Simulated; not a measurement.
Input of a run:

The input input.yaml:

```yaml
crystal:
  lattice:
    - [3.75438, 0.0, 0.0]
    - [0.0, 3.75438, 0.0]
    - [0.0, 0.0, 3.75438]
  atoms:
    - { symbol: Al, position: [0.5, 0.5, 0.5] }
    - { symbol: Na, position: [0.0, 0.0, 0.0] }
    - { symbol: O, position: [0.0, 0.5, 0.5] }
    - { symbol: O, position: [0.5, 0.0, 0.5] }
    - { symbol: O, position: [0.5, 0.5, 0.0] }
hamiltonian:
  xc: pbesol
  pseudopotentials: { kind: paw }
kpoints:
  mp_grid: { grid: [7, 7, 7] }
scf:
  occupations: { method: fermi_dirac, width: 0.05 }
output:
  forces: true
  stress: true
  eigenvalues: true
relax:
  f_tol: 0.01
  max_steps: 40
  cell: { stress_tol: 0.05 }
```

Potentials or basis: built-in PAW.

Command:

```sh
$ dft run input.yaml --threads 2 --pin off --max-ram 5632MiB --backend cpu --events-out ev --progress --plain --runs-dir out
```

Question: Predict the space group after relaxing (to 0.05 Å).

Answer: Pm-3m (No. 221).

Question: What does it give for the relaxed cell?

Answer: a = 3.703 Å, b = 3.703 Å, c = 3.703 Å, α = 90.00°, β = 90.00°, γ = 90.00°.

The path:
```tsv
step	energy change (eV)	largest force (eV/Å)	volume (Å³)
1	0.0000	0.0000	52.92
2	-0.0291	0.0000	51.96
3	-0.0444	0.0000	50.84
4	-0.0441	0.0000	50.89
5	-0.0361	0.0000	50.89
6	-0.0367	0.0000	50.79
7	-0.0363	0.0000	50.79
```

Caveat: the plane-wave basis is chosen anew once the cell has moved, so the energies of steps on either side of that aren't comparable; the PAW data sets come from PBE, with cores solved anew for the run's functional, which leaves a small shift of forces and pressure.

Time and hardware: the PBEsol cell relaxation behind this (5 atoms in its input) took 6.4 s (wall time) on 2 threads of Arm Neoverse V1, with a peak memory of 0.31 GiB. The host was shared, and the program was a development build.
